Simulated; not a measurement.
**SbICl8: gradients and densities at the nuclei**

What field gradients would nuclear probes meet in SbICl8? The gradients are computed first, then checked by further runs. The cell is an entry of the Crystallography Open Database (COD). Planned: a single point, then a relaxation, then r2SCAN, then a check of chi_scale.

Method: DFT, PBE, plane-wave PAW, default files, scalar-relativistic, as far as a step names no other.

## (1) The system as given

Symmetry: P4_1, No. 76, tetragonal system. Conventional cell: a = 6.980 Å, b = 6.980 Å, c = 24.200 Å, α = 90.00°, β = 90.00°, γ = 90.00°. Sb (site symmetry 1) is surrounded by 6 Cl at 2.26 to 2.44 Å. Around I (site symmetry 1) lie 2 Cl at 2.29 to 2.33 Å. Cl (site symmetry 1) has 1 Sb at 2.33 Å as nearest neighbours. Around Cl (site symmetry 1) lie 1 Sb at 2.31 Å. Cl (site symmetry 1) has 1 Sb at 2.26 Å as nearest neighbours. Cl (site symmetry 1) is surrounded by 1 I at 2.33 Å. Around Cl (site symmetry 1) lie 1 Sb at 2.44 Å. Only part of the 10 independent sites is listed.

Structure file:

```
CELL_PARAMETERS angstrom
6.98000 0.00000 0.00000
0.00000 6.98000 0.00000
0.00000 0.00000 24.20000
ATOMIC_POSITIONS crystal
Sb 0.23900 0.00100 0.00000
Sb 0.99900 0.23900 0.25000
Sb 0.76100 0.99900 0.50000
Sb 0.00100 0.76100 0.75000
I 0.75400 0.84800 0.12250
I 0.15200 0.75400 0.37250
I 0.24600 0.15200 0.62250
I 0.84800 0.24600 0.87250
Cl 0.26300 0.75600 0.06500
Cl 0.24400 0.26300 0.31500
Cl 0.73700 0.24400 0.56500
Cl 0.75600 0.73700 0.81500
Cl 0.40000 0.21400 0.05800
Cl 0.78600 0.40000 0.30800
Cl 0.60000 0.78600 0.55800
Cl 0.21400 0.60000 0.80800
Cl 0.07600 0.51900 0.20400
Cl 0.48100 0.07600 0.45400
Cl 0.92400 0.48100 0.70400
Cl 0.51900 0.92400 0.95400
Cl 0.18000 0.05700 0.19300
Cl 0.94300 0.18000 0.44300
Cl 0.82000 0.94300 0.69300
Cl 0.05700 0.82000 0.94300
Cl 0.78100 0.57900 0.06600
Cl 0.42100 0.78100 0.31600
Cl 0.21900 0.42100 0.56600
Cl 0.57900 0.21900 0.81600
Cl 0.72400 0.18200 0.19000
Cl 0.81800 0.72400 0.44000
Cl 0.27600 0.81800 0.69000
Cl 0.18200 0.27600 0.94000
Cl 0.94200 0.11000 0.04000
Cl 0.89000 0.94200 0.29000
Cl 0.05800 0.89000 0.54000
Cl 0.11000 0.05800 0.79000
Cl 0.57000 0.68800 0.18600
Cl 0.31200 0.57000 0.43600
Cl 0.43000 0.31200 0.68600
Cl 0.68800 0.43000 0.93600
```

## (2) Single point at the given positions

File input.yaml:

```yaml
crystal:
  lattice:
    - [6.98, 0.0, 0.0]
    - [0.0, 6.98, 0.0]
    - [0.0, 0.0, 24.2]
  atoms:
    - { symbol: Sb, position: [0.239, 0.001, 0.0] }
    - { symbol: Sb, position: [0.999, 0.239, 0.25] }
    - { symbol: Sb, position: [0.761, 0.999, 0.5] }
    - { symbol: Sb, position: [0.001, 0.761, 0.75] }
    - { symbol: I, position: [0.754, 0.848, 0.1225] }
    - { symbol: I, position: [0.152, 0.754, 0.3725] }
    - { symbol: I, position: [0.246, 0.152, 0.6225] }
    - { symbol: I, position: [0.848, 0.246, 0.8725] }
    - { symbol: Cl, position: [0.263, 0.756, 0.065] }
    - { symbol: Cl, position: [0.244, 0.263, 0.315] }
    - { symbol: Cl, position: [0.737, 0.244, 0.565] }
    - { symbol: Cl, position: [0.756, 0.737, 0.815] }
    - { symbol: Cl, position: [0.4, 0.214, 0.058] }
    - { symbol: Cl, position: [0.786, 0.4, 0.308] }
    - { symbol: Cl, position: [0.6, 0.786, 0.558] }
    - { symbol: Cl, position: [0.214, 0.6, 0.808] }
    - { symbol: Cl, position: [0.076, 0.519, 0.204] }
    - { symbol: Cl, position: [0.481, 0.076, 0.454] }
    - { symbol: Cl, position: [0.924, 0.481, 0.704] }
    - { symbol: Cl, position: [0.519, 0.924, 0.954] }
    - { symbol: Cl, position: [0.18, 0.057, 0.193] }
    - { symbol: Cl, position: [0.943, 0.18, 0.443] }
    - { symbol: Cl, position: [0.82, 0.943, 0.693] }
    - { symbol: Cl, position: [0.057, 0.82, 0.943] }
    - { symbol: Cl, position: [0.781, 0.579, 0.066] }
    - { symbol: Cl, position: [0.421, 0.781, 0.316] }
    - { symbol: Cl, position: [0.219, 0.421, 0.566] }
    - { symbol: Cl, position: [0.579, 0.219, 0.816] }
    - { symbol: Cl, position: [0.724, 0.182, 0.19] }
    - { symbol: Cl, position: [0.818, 0.724, 0.44] }
    - { symbol: Cl, position: [0.276, 0.818, 0.69] }
    - { symbol: Cl, position: [0.182, 0.276, 0.94] }
    - { symbol: Cl, position: [0.942, 0.11, 0.04] }
    - { symbol: Cl, position: [0.89, 0.942, 0.29] }
    - { symbol: Cl, position: [0.058, 0.89, 0.54] }
    - { symbol: Cl, position: [0.11, 0.058, 0.79] }
    - { symbol: Cl, position: [0.57, 0.688, 0.186] }
    - { symbol: Cl, position: [0.312, 0.57, 0.436] }
    - { symbol: Cl, position: [0.43, 0.312, 0.686] }
    - { symbol: Cl, position: [0.688, 0.43, 0.936] }
kpoints:
  mp_grid: { grid: [3, 3, 1] }
scf:
  occupations: { method: fermi_dirac, width: 0.02 }
hamiltonian:
  xc: pbe
  pseudopotentials: { kind: paw }
output:
  forces: true
  stress: true
  populations: true
  efg:
    quadrupole_moments_barn: { Sb: -0.543, I: -0.68822, Cl: -0.08112 }
    contact_densities: true
```

The run is started by

```sh
$ dft run input.yaml --threads 1 --pin off --max-ram 3072MiB --backend cpu --events-out ev --progress --plain --runs-dir out
```

What it wrote:

```text
Warning: RAYON_NUM_THREADS=1 ignored (pool sized by the plan → 1); use --threads N
Sb, I: output.efg is read without spin–orbit coupling, which moves field gradients at and beside such atoms by some per cent and up to a factor of two; PAW files take it under magnetization.noncollinear and magnetization.spin_orbit
Engine: dft, x86_64-unknown-linux-gnu
Pseudopotentials: kind: paw
Pseudopotential: Sb, paw, valence charge 15, recommended cutoff 420 eV (normal), Sb.paw
Pseudopotential: I, paw, valence charge 17, recommended cutoff 420 eV (normal), I.paw
Pseudopotential: Cl, paw, valence charge 7, recommended cutoff 420 eV (normal), Cl.paw
Functional definition: PBE
  parameter kappa = 0.804
  parameter beta = 0.06672455060314922
  exchange = pbe_x(kappa = kappa, mu = beta*pi^2/3)
  correlation = pbe_c(beta = beta)
Crystal: 40 atoms, lattice volume = 1179.034 Å³
Basis set: ecut = 420 eV, 23021 PW (Γ), exchange–correlation on 96×96×324 points (8 copies of the dense FFT grid, shifted against one another)
Bands: 216, of which v1, the nominal top of the filled ones, is band 176 counted from 1 (175 counted from 0)
Symmetry: 4 space group operations
Space group: P41 (ITA 76), of the structure as read, at distance tolerance 1.1e-4 Å
k-points: 3 of 9
Non-local potential: Sb, projectors of the file, l = 0: 2, l = 1: 2, l = 2: 2, l = 3: 2
Non-local potential: I, projectors of the file, l = 0: 2, l = 1: 2, l = 2: 2, l = 3: 2
Non-local potential: Cl, projectors of the file, l = 0: 2, l = 1: 2, l = 2: 2
PAW form: soft (Blöchl's): semilocal exchange-correlation on the pseudo side does not see the compensation charge
PAW one-centre angular grid: Sb, 590 points (default); XC on 64 Gauss nodes
PAW one-centre angular grid: I, 590 points (default); XC on 64 Gauss nodes
PAW one-centre angular grid: Cl, 110 points (default); XC on 64 Gauss nodes
Initial density: superposition of atomic densities (neutral atoms: chi_scale 0, normalization atom), corrected by the library's trained network
Initial wavefunctions: pseudopotential atomic-orbital guess
Functional: x = pbe(κ = 0.804, μ = 0.2195149727645171), c = pbe(β = 0.06672455060314922)
SCF iter   1: F=—  HF=-90550.491757 eV  |F-HF|=—  |Δ(HF+E_count)|=         —  Δρ=1.55e-3  dr2=3.62e-2  ethr=1.77e-3  ⟨swp⟩=7.0  Hψ=2887  notcnv=0  defer=47
preconditioner: auto → Resta (q_TF=auto, 2.230 Å⁻¹)  ε∞=3.5  [insulator: Δε(μ)=2.079 eV  Ē_g=11.295 eV  σ=0.020 eV  W_gap=1.00  n_scr=236 (ndim 8)  ℏωp=17.8 eV  f_vac=0.117  D(μ)=0.00/eV (n_scr^D=0)  ε∞_Penn≈3.5]
SCF iter   2: F=—  HF=-90550.489096 eV  |F-HF|=—  |Δ(HF+E_count)|=   2.66e-3  Δρ=8.15e-4  dr2=8.05e-3  ethr=1.03e-5  ⟨swp⟩=3.0  Hψ=1383  notcnv=0  defer=89
SCF iter   3: F=—  HF=-90550.487514 eV  |F-HF|=—  |Δ(HF+E_count)|=   1.58e-3  Δρ=2.96e-4  dr2=1.17e-3  ethr=2.29e-6  ⟨swp⟩=2.0  Hψ=1022  notcnv=0  defer=89
SCF iter   4: F=—  HF=-90550.487627 eV  |F-HF|=—  |Δ(HF+E_count)|=   1.13e-4  Δρ=7.94e-5  dr2=1.47e-4  ethr=3.31e-7  ⟨swp⟩=2.3  Hψ=858  notcnv=0  defer=89
SCF iter   5: F=—  HF=-90550.487693 eV  |F-HF|=—  |Δ(HF+E_count)|=   6.58e-5  Δρ=2.57e-5  dr2=1.19e-5  ethr=4.18e-8  ⟨swp⟩=2.0  Hψ=1022  notcnv=0  defer=89
SCF iter   6: F=—  HF=-90550.487899 eV  |F-HF|=—  |Δ(HF+E_count)|=   2.06e-4  Δρ=8.41e-6  dr2=1.18e-6  ethr=3.38e-9  ⟨swp⟩=2.0  Hψ=1082  notcnv=0  defer=89
SCF iter   7: F=—  HF=-90550.487900 eV  |F-HF|=—  |Δ(HF+E_count)|=   2.64e-7  Δρ=2.63e-6  dr2=1.16e-7  ethr=3.35e-10  ⟨swp⟩=2.0  Hψ=1082  notcnv=0  defer=89
SCF iter   8: F=-90550.487900 eV  HF=-90550.487900 eV  |F-HF|=5.82e-10  |Δ(HF+E_count)|=   9.36e-8  Δρ=8.48e-7  dr2=1.30e-8  ethr=2.84e-11  ⟨swp⟩=19.7  Hψ=4101  notcnv=0
SCF 1 converged in 8 iterations: F = -90550.487900 eV  dr2 = 1.30e-8
SCF converged after 8 iterations
Free energy (F): -90550.487900 eV
Harris-Foulkes:  -90550.487900 eV  (|F-HF|=5.82e-10)
Internal energy: -90550.487900 eV  (E = F + TS)
E sigma→0 (E₀):  -90550.487900 eV
Fermi energy:    2.892465 eV
--- Per-component energies (eV) ---
[... 14 lines left out ...]
--- Forces (eV/Å), atoms counted from 1 ---
  atom   1  Sb     0.35049052     0.34288194     0.73857867
  atom   2  Sb    -0.34288194     0.35049052     0.73857867
  atom   3  Sb    -0.35049052    -0.34288194     0.73857867
  atom   4  Sb     0.34288194    -0.35049052     0.73857867
  atom   5  I      0.46879021     0.74976376    -0.35836153
  atom   6  I     -0.74976376     0.46879021    -0.35836153
  atom   7  I     -0.46879021    -0.74976376    -0.35836153
  atom   8  I      0.74976376    -0.46879021    -0.35836153
  atom   9  Cl     0.11265411    -0.56400531     0.46257078
  atom  10  Cl     0.56400531     0.11265411     0.46257078
  atom  11  Cl    -0.11265411     0.56400531     0.46257078
  atom  12  Cl    -0.56400531    -0.11265411     0.46257078
  atom  13  Cl     0.37022377     0.56321810     0.40704670
  atom  14  Cl    -0.56321810     0.37022377     0.40704670
  atom  15  Cl    -0.37022377    -0.56321810     0.40704670
  atom  16  Cl     0.56321810    -0.37022377     0.40704670
  atom  17  Cl     0.26457836     0.71881876    -0.43467208
  atom  18  Cl    -0.71881876     0.26457836    -0.43467208
  atom  19  Cl    -0.26457836    -0.71881876    -0.43467208
  atom  20  Cl     0.71881876    -0.26457836    -0.43467208
  atom  21  Cl     1.10469651    -0.85058561    -1.15930567
  atom  22  Cl     0.85058561     1.10469651    -1.15930567
  atom  23  Cl    -1.10469651     0.85058561    -1.15930567
  atom  24  Cl    -0.85058561    -1.10469651    -1.15930567
  atom  25  Cl     0.04543038    -0.23424003    -0.28706926
  atom  26  Cl     0.23424003     0.04543038    -0.28706926
  atom  27  Cl    -0.04543038     0.23424003    -0.28706926
  atom  28  Cl    -0.23424003    -0.04543038    -0.28706926
  atom  29  Cl    -0.74126383    -0.02830692    -0.69700078
  atom  30  Cl     0.02830692    -0.74126383    -0.69700078
  atom  31  Cl     0.74126383     0.02830692    -0.69700078
  atom  32  Cl    -0.02830692     0.74126383    -0.69700078
  atom  33  Cl    -0.89581568     0.11646614     0.75780456
  atom  34  Cl    -0.11646614    -0.89581568     0.75780456
  atom  35  Cl     0.89581568    -0.11646614     0.75780456
  atom  36  Cl     0.11646614     0.89581568     0.75780456
  atom  37  Cl    -0.44427048    -0.28721503     0.57040636
  atom  38  Cl     0.28721503    -0.44427048     0.57040636
  atom  39  Cl     0.44427048     0.28721503     0.57040636
  atom  40  Cl    -0.28721503     0.44427048     0.57040636
  max |Σ_I F_I| component: 9.00e-6 eV/Å
--- Stress (GPa, compression-positive) ---
        3.834707       0.000000       0.000000
       -0.000000       3.834707      -0.000000
        0.000000      -0.000000       4.041124
  P = ⅓ Tr σ = 3.9035 GPa (39.035 kbar)
--- PAW observables at the nuclei: V_zz in 10²¹ V/m², potentials from the cell's mean, atoms counted from 1 ---
  atom   1  Sb V_zz =    -7.891779   η = 0.4539   by run symmetry: allowed   C_q = +103.6165 MHz
            electrostatic potential = -8400.040151 V   contact ρ = 1349988.502247 e/Å³
  atom   2  Sb V_zz =    -7.891779   η = 0.4539   by run symmetry: allowed   C_q = +103.6165 MHz
            electrostatic potential = -8400.040151 V   contact ρ = 1349988.502247 e/Å³
  atom   3  Sb V_zz =    -7.891779   η = 0.4539   by run symmetry: allowed   C_q = +103.6165 MHz
            electrostatic potential = -8400.040151 V   contact ρ = 1349988.502247 e/Å³
  atom   4  Sb V_zz =    -7.891779   η = 0.4539   by run symmetry: allowed   C_q = +103.6165 MHz
            electrostatic potential = -8400.040151 V   contact ρ = 1349988.502247 e/Å³
  atom   5  I  V_zz =  -173.490433   η = 0.1179   by run symmetry: allowed   C_q = +2887.0691 MHz
            electrostatic potential = -8880.679192 V   contact ρ = 1604024.613152 e/Å³
  atom   6  I  V_zz =  -173.490433   η = 0.1179   by run symmetry: allowed   C_q = +2887.0691 MHz
            electrostatic potential = -8880.679192 V   contact ρ = 1604024.613152 e/Å³
  atom   7  I  V_zz =  -173.490433   η = 0.1179   by run symmetry: allowed   C_q = +2887.0691 MHz
            electrostatic potential = -8880.679192 V   contact ρ = 1604024.613152 e/Å³
  atom   8  I  V_zz =  -173.490433   η = 0.1179   by run symmetry: allowed   C_q = +2887.0691 MHz
            electrostatic potential = -8880.679192 V   contact ρ = 1604024.613152 e/Å³
  atom   9  Cl V_zz =   +25.187156   η = 0.0772   by run symmetry: allowed   C_q = -49.4039 MHz
            electrostatic potential = -1773.028360 V   contact ρ = 24097.418557 e/Å³
  atom  10  Cl V_zz =   +25.187156   η = 0.0772   by run symmetry: allowed   C_q = -49.4039 MHz
            electrostatic potential = -1773.028360 V   contact ρ = 24097.418557 e/Å³
  atom  11  Cl V_zz =   +25.187156   η = 0.0772   by run symmetry: allowed   C_q = -49.4039 MHz
            electrostatic potential = -1773.028360 V   contact ρ = 24097.418557 e/Å³
  atom  12  Cl V_zz =   +25.187156   η = 0.0772   by run symmetry: allowed   C_q = -49.4039 MHz
            electrostatic potential = -1773.028360 V   contact ρ = 24097.418557 e/Å³
  atom  13  Cl V_zz =   +26.667430   η = 0.0440   by run symmetry: allowed   C_q = -52.3074 MHz
            electrostatic potential = -1773.036883 V   contact ρ = 24097.696855 e/Å³
  atom  14  Cl V_zz =   +26.667430   η = 0.0440   by run symmetry: allowed   C_q = -52.3074 MHz
            electrostatic potential = -1773.036883 V   contact ρ = 24097.696855 e/Å³
  atom  15  Cl V_zz =   +26.667430   η = 0.0440   by run symmetry: allowed   C_q = -52.3074 MHz
            electrostatic potential = -1773.036883 V   contact ρ = 24097.696855 e/Å³
  atom  16  Cl V_zz =   +26.667430   η = 0.0440   by run symmetry: allowed   C_q = -52.3074 MHz
            electrostatic potential = -1773.036883 V   contact ρ = 24097.696855 e/Å³
  atom  17  Cl V_zz =   +25.966262   η = 0.0910   by run symmetry: allowed   C_q = -50.9321 MHz
            electrostatic potential = -1772.947805 V   contact ρ = 24097.470395 e/Å³
  atom  18  Cl V_zz =   +25.966262   η = 0.0910   by run symmetry: allowed   C_q = -50.9321 MHz
            electrostatic potential = -1772.947805 V   contact ρ = 24097.470395 e/Å³
  atom  19  Cl V_zz =   +25.966262   η = 0.0910   by run symmetry: allowed   C_q = -50.9321 MHz
            electrostatic potential = -1772.947805 V   contact ρ = 24097.470395 e/Å³
  atom  20  Cl V_zz =   +25.966262   η = 0.0910   by run symmetry: allowed   C_q = -50.9321 MHz
            electrostatic potential = -1772.947805 V   contact ρ = 24097.470395 e/Å³
  atom  21  Cl V_zz =   +26.167252   η = 0.0612   by run symmetry: allowed   C_q = -51.3264 MHz
            electrostatic potential = -1772.951544 V   contact ρ = 24097.493670 e/Å³
  atom  22  Cl V_zz =   +26.167252   η = 0.0612   by run symmetry: allowed   C_q = -51.3264 MHz
            electrostatic potential = -1772.951544 V   contact ρ = 24097.493670 e/Å³
  atom  23  Cl V_zz =   +26.167252   η = 0.0612   by run symmetry: allowed   C_q = -51.3264 MHz
            electrostatic potential = -1772.951544 V   contact ρ = 24097.493670 e/Å³
  atom  24  Cl V_zz =   +26.167252   η = 0.0612   by run symmetry: allowed   C_q = -51.3264 MHz
            electrostatic potential = -1772.951544 V   contact ρ = 24097.493670 e/Å³
  atom  25  Cl V_zz =   +37.110974   η = 0.1802   by run symmetry: allowed   C_q = -72.7922 MHz
            electrostatic potential = -1772.042969 V   contact ρ = 24100.306083 e/Å³
  atom  26  Cl V_zz =   +37.110974   η = 0.1802   by run symmetry: allowed   C_q = -72.7922 MHz
            electrostatic potential = -1772.042969 V   contact ρ = 24100.306083 e/Å³
  atom  27  Cl V_zz =   +37.110974   η = 0.1802   by run symmetry: allowed   C_q = -72.7922 MHz
            electrostatic potential = -1772.042969 V   contact ρ = 24100.306083 e/Å³
  atom  28  Cl V_zz =   +37.110974   η = 0.1802   by run symmetry: allowed   C_q = -72.7922 MHz
            electrostatic potential = -1772.042969 V   contact ρ = 24100.306083 e/Å³
  atom  29  Cl V_zz =   +17.901902   η = 0.7459   by run symmetry: allowed   C_q = -35.1141 MHz
            electrostatic potential = -1772.462865 V   contact ρ = 24098.219011 e/Å³
  atom  30  Cl V_zz =   +17.901902   η = 0.7459   by run symmetry: allowed   C_q = -35.1141 MHz
            electrostatic potential = -1772.462865 V   contact ρ = 24098.219011 e/Å³
  atom  31  Cl V_zz =   +17.901902   η = 0.7459   by run symmetry: allowed   C_q = -35.1141 MHz
            electrostatic potential = -1772.462865 V   contact ρ = 24098.219011 e/Å³
  atom  32  Cl V_zz =   +17.901902   η = 0.7459   by run symmetry: allowed   C_q = -35.1141 MHz
            electrostatic potential = -1772.462865 V   contact ρ = 24098.219011 e/Å³
  atom  33  Cl V_zz =   +18.767209   η = 0.6965   by run symmetry: allowed   C_q = -36.8114 MHz
            electrostatic potential = -1772.702942 V   contact ρ = 24097.911971 e/Å³
  atom  34  Cl V_zz =   +18.767209   η = 0.6965   by run symmetry: allowed   C_q = -36.8114 MHz
            electrostatic potential = -1772.702942 V   contact ρ = 24097.911971 e/Å³
  atom  35  Cl V_zz =   +18.767209   η = 0.6965   by run symmetry: allowed   C_q = -36.8114 MHz
            electrostatic potential = -1772.702942 V   contact ρ = 24097.911971 e/Å³
  atom  36  Cl V_zz =   +18.767209   η = 0.6965   by run symmetry: allowed   C_q = -36.8114 MHz
            electrostatic potential = -1772.702942 V   contact ρ = 24097.911971 e/Å³
  atom  37  Cl V_zz =   +38.577719   η = 0.1776   by run symmetry: allowed   C_q = -75.6691 MHz
            electrostatic potential = -1771.832002 V   contact ρ = 24100.429780 e/Å³
  atom  38  Cl V_zz =   +38.577719   η = 0.1776   by run symmetry: allowed   C_q = -75.6691 MHz
            electrostatic potential = -1771.832002 V   contact ρ = 24100.429780 e/Å³
  atom  39  Cl V_zz =   +38.577719   η = 0.1776   by run symmetry: allowed   C_q = -75.6691 MHz
            electrostatic potential = -1771.832002 V   contact ρ = 24100.429780 e/Å³
  atom  40  Cl V_zz =   +38.577719   η = 0.1776   by run symmetry: allowed   C_q = -75.6691 MHz
            electrostatic potential = -1771.832002 V   contact ρ = 24100.429780 e/Å³
--- Band table (eV) ---
[... 3 lines left out ...]
--- Löwdin populations: 40 sites ---
  site symbol       q [e]
     0     Sb     13.3530
     1     Sb     13.3530
     2     Sb     13.3530
     3     Sb     13.3530
     4      I     15.8832
     5      I     15.8832
     6      I     15.8832
     7      I     15.8832
     8     Cl      7.3335
     9     Cl      7.3335
    10     Cl      7.3335
    11     Cl      7.3335
    12     Cl      7.3128
    13     Cl      7.3128
    14     Cl      7.3128
    15     Cl      7.3128
    16     Cl      7.3184
    17     Cl      7.3184
    18     Cl      7.3184
    19     Cl      7.3184
    20     Cl      7.2965
    21     Cl      7.2965
    22     Cl      7.2965
    23     Cl      7.2965
    24     Cl      7.1765
    25     Cl      7.1765
    26     Cl      7.1765
    27     Cl      7.1765
    28     Cl      7.2942
    29     Cl      7.2942
    30     Cl      7.2942
    31     Cl      7.2942
    32     Cl      7.3222
    33     Cl      7.3222
    34     Cl      7.3222
    35     Cl      7.3222
    36     Cl      7.1462
    37     Cl      7.1462
    38     Cl      7.1462
    39     Cl      7.1462
  spilling = 0.006403 (of n_electrons = 352.000000)
```

It took 75 s on 1 thread of an x86-64 CPU, shared host; peak memory 1.9 GiB.

At the end: gap on the mesh 2.07 eV, largest force 1.813 eV/Å, pressure 3.9 GPa.

Site by site (atoms counted from 1):

```tsv
site	atoms	first shell	V_zz (10²¹ V/m²)	η	C_Q (MHz)
Sb	1, 2, 3, 4	6 Cl at 2.26–2.44 Å	-7.89	0.45	104 (¹²¹Sb)
I	5, 6, 7, 8	2 Cl at 2.29–2.33 Å, angle 93°; also 2 Cl at 2.85–3.01 Å	-173.5	0.12	2887 (¹²⁷I)
Cl9	9, 10, 11, 12	1 Sb at 2.33 Å	25.2	0.08	-49.4 (³⁵Cl)
Cl13	13, 14, 15, 16	1 Sb at 2.33 Å	26.7	0.04	-52.3 (³⁵Cl)
Cl17	17, 18, 19, 20	1 Sb at 2.31 Å	26.0	0.09	-50.9 (³⁵Cl)
Cl21	21, 22, 23, 24	1 Sb at 2.26 Å	26.2	0.06	-51.3 (³⁵Cl)
Cl25	25, 26, 27, 28	1 I at 2.33 Å	37.1	0.18	-72.8 (³⁵Cl)
Cl29	29, 30, 31, 32	1 Sb at 2.44 Å	17.90	0.75	-35.1 (³⁵Cl)
Cl33	33, 34, 35, 36	1 Sb at 2.41 Å	18.77	0.70	-36.8 (³⁵Cl)
Cl37	37, 38, 39, 40	1 I at 2.29 Å	38.6	0.18	-75.7 (³⁵Cl)
```

C_Q = eQV_zz/h, which is 24.18 MHz for Q = 1 b and V_zz = 10²¹ V/m²; η = (V_xx − V_yy)/V_zz. Nuclear quadrupole moments: year-2017 set (Pyykkö).

Direction of the V_zz axis (Cartesian unit vector):

| site | atom | x | y | z |
| --- | --- | --- | --- | --- |
| Sb | 1 | 0.56 | 0.57 | 0.60 |
| I | 5 | 0.84 | -0.28 | 0.47 |
| Cl9 | 9 | -0.07 | 0.73 | -0.68 |
| Cl13 | 13 | 0.49 | 0.61 | 0.62 |
| Cl17 | 17 | 0.25 | 0.84 | -0.47 |
| Cl21 | 21 | -0.56 | 0.57 | 0.60 |
| Cl25 | 25 | -0.07 | 0.82 | 0.57 |
| Cl29 | 29 | 0.64 | 0.40 | 0.66 |
| Cl33 | 33 | 0.87 | -0.18 | -0.46 |
| Cl37 | 37 | -0.57 | -0.50 | 0.66 |

(Continued in part 2 of 4.)
